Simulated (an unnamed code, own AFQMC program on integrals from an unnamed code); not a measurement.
**ScB (triplet): quantum Monte Carlo beside coupled cluster, def2-TZVP**

How near does AFQMC come to the top of the ladder for ScB (triplet)?

Program: unnamed code, Gaussian basis, and an in-house AFQMC program on its integrals; all values are calculated. Level of theory: def2-TZVP, frozen cores. These are calculated values, not measurements.

Plan: CCSD(T) on UHF; PBE (unrestricted); CCSDT(Q) on UHF; CCSD(T) on UHF; r2SCAN (unrestricted); PBE0 (unrestricted); CCSD(T) on UHF; B3LYP (unrestricted); wB97M-V (unrestricted); B2PLYP (unrestricted); Phaseless AFQMC, single-determinant trial on UHF.

14 further runs of the same task are left out: 4 that didn't finish, 10 set aside as unsound or not needed.

## (1) The system

The geometry is a PBE0/def2-TZVP stationary point (not a proven minimum).

2 atoms, charge 0, spin multiplicity 3.

Atoms are counted from 1 here; the program's logs count them from 0.

Bond lengths: Sc1–B2 2.134 Å.

As a file:

```xyz
2
charge 0, multiplicity 3
Sc    0.00000    0.00000    0.00000
B     0.00000    0.00000    2.13440
```

## (2) CCSD(T) on UHF

Input file in.yaml:

```yaml
crystal:
  periodic: [false, false, false]
  atoms:
    - {symbol: Sc, position_ang: [0.000000, 0.000000, 0.000000]}
    - {symbol: B, position_ang: [0.000000, 0.000000, 2.134400]}
basis:
  gaussian: {orbitals: def2-TZVP}
magnetization: {spin_polarized: true, initial_magnetization: 2}
correlation: {method: ccsd_t, electrons: outside_noble_gas, hamiltonian_folder: ham}
```

Run with:

```bash
> dft run in.yaml --threads 1 --pin off --events-out ev --progress --plain --max-ram 24576MiB --backend cuda --devices 0, --max-vram 18GiB
```

Standard output, shortened:

```text
Functional definition: HF
  name "HF"
  cite "Fock, Z. Phys. 61, 126 (1930) doi:10.1007/BF01340294"
  parent pbe
[...]
635 factors; integrals over basis functions are off by at most 1.2e-3 eV
[...]
mean field -21341.26788875 eV, -784.2771292808 hartree, gradient 3.2e-6 eV, S^2 2.940081; 45 other end points of the search recorded, 0 dependent functions left out
determinant -21341.26788875 eV, -784.2771292808 hartree, with singles and doubles -21344.61594869 eV, -784.4001682142 hartree
determinant -21341.00146152 eV, -784.2673382605 hartree, with singles and doubles -21344.28584021 eV, -784.3880369511 hartree
determinant -21340.99763737 eV, -784.2671977255 hartree, with singles and doubles -21343.90740436 eV, -784.3741296901 hartree
determinant -21340.99308109 eV, -784.2670302853 hartree, with singles and doubles -21343.99044988 eV, -784.3771815568 hartree
determinant -21340.97556327 eV, -784.2663865175 hartree, with singles and doubles -21344.17558704 eV, -784.3839852217 hartree
determinant -21340.97195049 eV, -784.2662537503 hartree, with singles and doubles -21343.64008709 eV, -784.3643059616 hartree
determinant -21340.94900292 eV, -784.2654104426 hartree, with singles and doubles -21344.17329985 eV, -784.3839011692 hartree
determinant -21340.91178758 eV, -784.2640428039 hartree, with singles and doubles -21344.17268033 eV, -784.3838784024 hartree
[...]
determinant -21338.35596918 eV, -784.1701182101 hartree, with singles and doubles -21342.28967252 eV, -784.3146791417 hartree
determinant -21338.11165770 eV, -784.1611399291 hartree, with singles and doubles -21340.80779233 eV, -784.2602210492 hartree
determinant -21341.26788875 eV, -784.2771292808 hartree, with singles and doubles -21344.60929018 eV, -784.3999235184 hartree
determinant -21341.00146152 eV, -784.2673382605 hartree, with singles and doubles -21344.30059084 eV, -784.3885790268 hartree
determinant -21340.97556327 eV, -784.2663865175 hartree, with singles and doubles -21344.23563432 eV, -784.3861919186 hartree
determinant -21340.94900292 eV, -784.2654104426 hartree, with singles and doubles -21344.21221592 eV, -784.3853313083 hartree
determinant -21340.91178758 eV, -784.2640428039 hartree, with singles and doubles -21344.19982622 eV, -784.3848759952 hartree
determinant -21340.47905483 eV, -784.2481401687 hartree, with singles and doubles -21344.19412994 eV, -784.3846666608 hartree
determinant -21339.81089812 eV, -784.2235858624 hartree, with singles and doubles -21344.05301917 eV, -784.3794809359 hartree
10 core orbitals not correlated: weight in the atoms' cores, before any rotation towards them, 0.998 or more for the frozen orbitals, at most 0.001 for the correlated occupied ones
reference -21341.26788875 eV, -784.2771292808 hartree; 4, 2 occupied and 62, 64 virtual orbitals, 635 factors
second order -2.29541721 eV of doubles, -0.00000000 eV of singles
cycle   1  -3.34140013 eV  change    1.3e-6 eV  update   5.9e-6
[...]
cycle   3  -3.34139257 eV  change    4.3e-6 eV  update   4.0e-6
perturbative correction -0.26064863 eV, -0.0095786605 hartree
Total energy: -21344.86992995 eV, -784.4095018533 hartree
```

Run time: 24 s. Hardware: 1 × NVIDIA H100 80GB HBM3 with 1 thread of AMD EPYC 7R13 (Zen 3), shared host; peak host memory 0.86 GiB.

From the report: ⟨S²⟩ of the determinant 2.940 (pure triplet: 2.00); correlation -3.6020 eV; T1 0.118; largest double amplitude 0.12. The determinant is far from a pure spin state, so its energy mixes those of several spin states (harmless only where they are near-degenerate, as at dissociation).

This run also writes the integrals to the folder ham.

## (3) PBE (unrestricted)

Changes to in.yaml since step 2:

```diff
@@ -8,2 +8,3 @@
 magnetization: {spin_polarized: true, initial_magnetization: 2}
-correlation: {method: ccsd_t, electrons: outside_noble_gas, hamiltonian_folder: ham}
+hamiltonian: {xc: {name: PBE}}
+output: {orbitals: {seedname: orbitals}}
```

Run with:

```bash
> dft run in.yaml --threads 1 --pin off --events-out ev --progress --plain --max-ram 8192MiB --backend cpu
```

Standard output, shortened:

```text
Functional definition: PBE
  name "PBE"
  cite "Perdew, Burke & Ernzerhof, Phys. Rev. Lett. 77, 3865 (1996) doi:10.1103/PhysRevLett.77.3865"
  parent pbe
[...]
617 factors; their error is unknown
[...]
mean field -21363.22547794 eV, -785.0840557998 hartree, gradient 1.3e-5 eV, S^2 2.895044; 19 other end points of the search recorded, 0 dependent functions left out
reference -21363.22551473 eV, -785.0840571520 hartree; 14, 12 occupied and 62, 64 virtual orbitals, 617 factors
Total energy: -21363.22551473 eV, -785.0840571520 hartree
```

Run time: 25 s. Hardware: 1 thread of AMD EPYC 7R13 (Zen 3), shared host; peak memory 0.74 GiB.

From the report: ⟨S²⟩ of the determinant 2.895 (pure triplet: 2.00). The determinant is far from a pure spin state, so its energy mixes those of several spin states (harmless only where they are near-degenerate, as at dissociation).

## (4) CCSDT(Q) on UHF

Changes to in.yaml since step 3:

```diff
@@ -8,3 +8,2 @@
 magnetization: {spin_polarized: true, initial_magnetization: 2}
-hamiltonian: {xc: {name: PBE}}
-output: {orbitals: {seedname: orbitals}}
+correlation: {method: ccsdt_q, electrons: outside_noble_gas}
```

Run with:

```bash
> dft run in.yaml --threads 1 --pin off --events-out ev --progress --plain --max-ram 24576MiB --backend cuda --devices 0, --max-vram 18GiB
```

Standard output, shortened:

```text
Functional definition: HF
  name "HF"
  cite "Fock, Z. Phys. 61, 126 (1930) doi:10.1007/BF01340294"
  parent pbe
[...]
1127 factors; integrals over basis functions are off by at most 1.8e-7 eV
[...]
mean field -21341.26789262 eV, -784.2771294227 hartree, gradient 3.3e-6 eV, S^2 2.940081; 41 other end points of the search recorded, 0 dependent functions left out
determinant -21341.26789262 eV, -784.2771294227 hartree, with singles and doubles -21344.61298023 eV, -784.4000591252 hartree
determinant -21341.00146460 eV, -784.2673383739 hartree, with singles and doubles -21344.28594056 eV, -784.3880406391 hartree
determinant -21340.99764053 eV, -784.2671978419 hartree, with singles and doubles -21343.90630141 eV, -784.3740891575 hartree
determinant -21340.99308382 eV, -784.2670303856 hartree, with singles and doubles -21343.99043762 eV, -784.3771811063 hartree
[...]
determinant -21340.47905826 eV, -784.2481402948 hartree, with singles and doubles -21344.19413615 eV, -784.3846668891 hartree
determinant -21339.81090046 eV, -784.2235859486 hartree, with singles and doubles -21344.05301961 eV, -784.3794809519 hartree
10 core orbitals not correlated: weight in the atoms' cores, before any rotation towards them, 0.998 or more for the frozen orbitals, at most 0.001 for the correlated occupied ones
reference -21341.26789262 eV, -784.2771294227 hartree; 4, 2 occupied and 62, 64 virtual orbitals, 1127 factors
second order -2.29541687 eV of doubles, -0.00000000 eV of singles
cycle   1  -2.71653666 eV  change   -4.2e-1 eV  update   1.0e-1
[...]
cycle  12  -3.72959556 eV  change    3.3e-7 eV  update   5.8e-7
perturbative correction -0.04851199 eV, -0.0017827828 hartree
WARN: the results are in doubt because among natural orbitals the method converges to other amplitudes
Total energy: -21345.04600016 eV, -784.4159723142 hartree
In doubt: among natural orbitals the method converges to other amplitudes
```

Run time: 30 s. Hardware: 1 × NVIDIA H100 80GB HBM3 with 1 thread of AMD EPYC 7R13 (Zen 3), shared host; peak host memory 0.87 GiB.

From the report: ⟨S²⟩ of the determinant 2.940 (pure triplet: 2.00); correlation -3.7781 eV; T1 0.147; largest double amplitude 0.15. The determinant is far from a pure spin state, so its energy mixes those of several spin states (harmless only where they are near-degenerate, as at dissociation). Mind the lines of doubt at the end of the log.

## (5) CCSD(T) on UHF

Input file in.yaml:

```yaml
crystal:
  periodic: [false, false, false]
  atoms:
    - {symbol: Sc, position_ang: [0.000000, 0.000000, 0.000000]}
    - {symbol: B, position_ang: [0.000000, 0.000000, 2.134400]}
basis:
  gaussian: {orbitals: def2-TZVPP}
magnetization: {spin_polarized: true, initial_magnetization: 2}
correlation: {method: ccsd_t, electrons: outside_noble_gas}
```

Same command.

Standard output, shortened:

```text
Functional definition: HF
  name "HF"
  cite "Fock, Z. Phys. 61, 126 (1930) doi:10.1007/BF01340294"
  parent pbe
[...]
630 factors; integrals over basis functions are off by at most 1.0e-3 eV
[...]
mean field -21341.30891439 eV, -784.2786369452 hartree, gradient 2.1e-6 eV, S^2 2.940923; 48 other end points of the search recorded, 0 dependent functions left out
determinant -21341.30891439 eV, -784.2786369452 hartree, with singles and doubles -21344.71042527 eV, -784.4036401645 hartree
determinant -21341.04681579 eV, -784.2690049993 hartree, with singles and doubles -21344.38445076 eV, -784.3916608220 hartree
determinant -21341.03886699 eV, -784.2687128864 hartree, with singles and doubles -21343.97988751 eV, -784.3767933969 hartree
determinant -21341.03697903 eV, -784.2686435048 hartree, with singles and doubles -21344.10586305 eV, -784.3814229124 hartree
[...]
determinant -21340.95807939 eV, -784.2657439966 hartree, with singles and doubles -21344.28592087 eV, -784.3880399155 hartree
determinant -21340.87014946 eV, -784.2625126311 hartree, with singles and doubles -21344.39114011 eV, -784.3919066513 hartree
determinant -21340.50706737 eV, -784.2491696108 hartree, with singles and doubles -21344.27732559 eV, -784.3877240446 hartree
determinant -21339.85114186 eV, -784.2250647927 hartree, with singles and doubles -21344.14825969 eV, -784.3829809604 hartree
10 core orbitals not correlated: weight in the atoms' cores, before any rotation towards them, 0.998 or more for the frozen orbitals, at most 0.001 for the correlated occupied ones
reference -21341.30891439 eV, -784.2786369452 hartree; 4, 2 occupied and 81, 83 virtual orbitals, 630 factors
second order -2.34882926 eV of doubles, -0.00000000 eV of singles
cycle   1  -3.38402070 eV  change   -9.6e-8 eV  update   5.7e-6
perturbative correction -0.26828383 eV, -0.0098592489 hartree
Total energy: -21344.96121893 eV, -784.4128566612 hartree
```

Wall time 37 s (1 × NVIDIA H100 80GB HBM3 with 1 thread of AMD EPYC 7R13 (Zen 3), shared host); peak host memory 0.87 GiB.

From the report: ⟨S²⟩ of the determinant 2.941 (pure triplet: 2.00); correlation -3.6523 eV; T1 0.118; largest double amplitude 0.11. The determinant is far from a pure spin state, so its energy mixes those of several spin states (harmless only where they are near-degenerate, as at dissociation).

## (6) r2SCAN (unrestricted)

Changes to in.yaml since step 5:

```diff
@@ -6,4 +6,4 @@
 basis:
-  gaussian: {orbitals: def2-TZVPP}
+  gaussian: {orbitals: def2-TZVP}
 magnetization: {spin_polarized: true, initial_magnetization: 2}
-correlation: {method: ccsd_t, electrons: outside_noble_gas}
+hamiltonian: {xc: {name: r2SCAN}}
```

Run with:

```bash
> dft run in.yaml --threads 1 --pin off --events-out ev --progress --plain --max-ram 8192MiB --backend cpu
```

Standard output, shortened:

```text
Functional definition: r2SCAN
  name "r2SCAN"
  cite "Furness, Kaplan, Ning, Perdew & Sun, J. Phys. Chem. Lett. 11, 8208 (2020) doi:10.1021/acs.jpclett.0c02405"
  cite "Furness, Kaplan, Ning, Perdew & Sun, J. Phys. Chem. Lett. 11, 9248 (2020) doi:10.1021/acs.jpclett.0c03077"
  parent r2scan
[...]
617 factors; their error is unknown
[...]
mean field -21368.91505788 eV, -785.2931440062 hartree, gradient 2.8e-6 eV, S^2 2.938448; 23 other end points of the search recorded, 0 dependent functions left out
reference -21368.91508554 eV, -785.2931450225 hartree; 14, 12 occupied and 62, 64 virtual orbitals, 617 factors
Total energy: -21368.91508554 eV, -785.2931450225 hartree
```

Wall time 77 s (1 thread of AMD EPYC 7R13 (Zen 3), shared host); peak memory 0.74 GiB.

From the report: ⟨S²⟩ of the determinant 2.938 (pure triplet: 2.00). The determinant is far from a pure spin state, so its energy mixes those of several spin states (harmless only where they are near-degenerate, as at dissociation).

(Continued in part 2 of 2.)
